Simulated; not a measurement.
Input of a run:

input.yaml

```yaml
crystal:
  lattice:
    - [-2.022982, 2.022982, 3.673617]
    - [2.022982, -2.022982, 3.673617]
    - [2.022982, 2.022982, -3.673617]
  atoms:
    - { symbol: Cu, position: [0.0, 0.0, 0.0] }
    - { symbol: Cu, position: [0.75, 0.25, 0.5] }
    - { symbol: Cu, position: [0.25, 0.75, 0.5] }
    - { symbol: O, position: [0.5, 0.0, 0.5] }
    - { symbol: O, position: [0.0, 0.5, 0.5] }
hamiltonian:
  xc: lda
  pseudopotentials: { kind: paw }
kpoints:
  mp_grid: { grid: [9, 9, 9] }
scf:
  occupations: { method: fermi_dirac, width: 0.05 }
  n_extra_bands: 12
output:
  forces: true
  stress: true
  eigenvalues: true
  dos: { projected: true, de: 0.05, nscf_kmesh: { grid: [14, 14, 14] } }
```

Potentials or basis: built-in PAW.

The run is started by

```sh
$ dft run input.yaml --threads 2 --pin off --max-ram 5632MiB --backend cpu --events-out ev --progress --plain --runs-dir out
```

(1) What does it give for the band gap on the k mesh?

(2) What does it give for the density of states at the Fermi level?

(3) Estimate the pressure.

## Answers

(1) none (metal or under the smearing width).

(2) 2.09 states/eV per cell.

(3) -11.8 GPa.

Caveat: the pressure holds a Pulay correction of +0.6 GPa for the finite cutoff; an odd number of electrons without spin polarisation forces a metal; a magnetic or distorted state may lie lower; the run has no spin polarisation; semilocal functionals often make such compounds metallic where correlation or magnetic order opens a gap, which also shifts bond lengths; the PAW data sets come from PBE, with cores solved anew for the run's functional, which leaves a small shift of forces and pressure; the density of states is complete only up to the lowest level of the last band computed.

Timing: the run behind this (5 atoms in its input) took 22 s of wall time on 2 threads of Arm Neoverse V1, with a peak memory of 0.53 GiB. The host was shared, and the program was a development build.
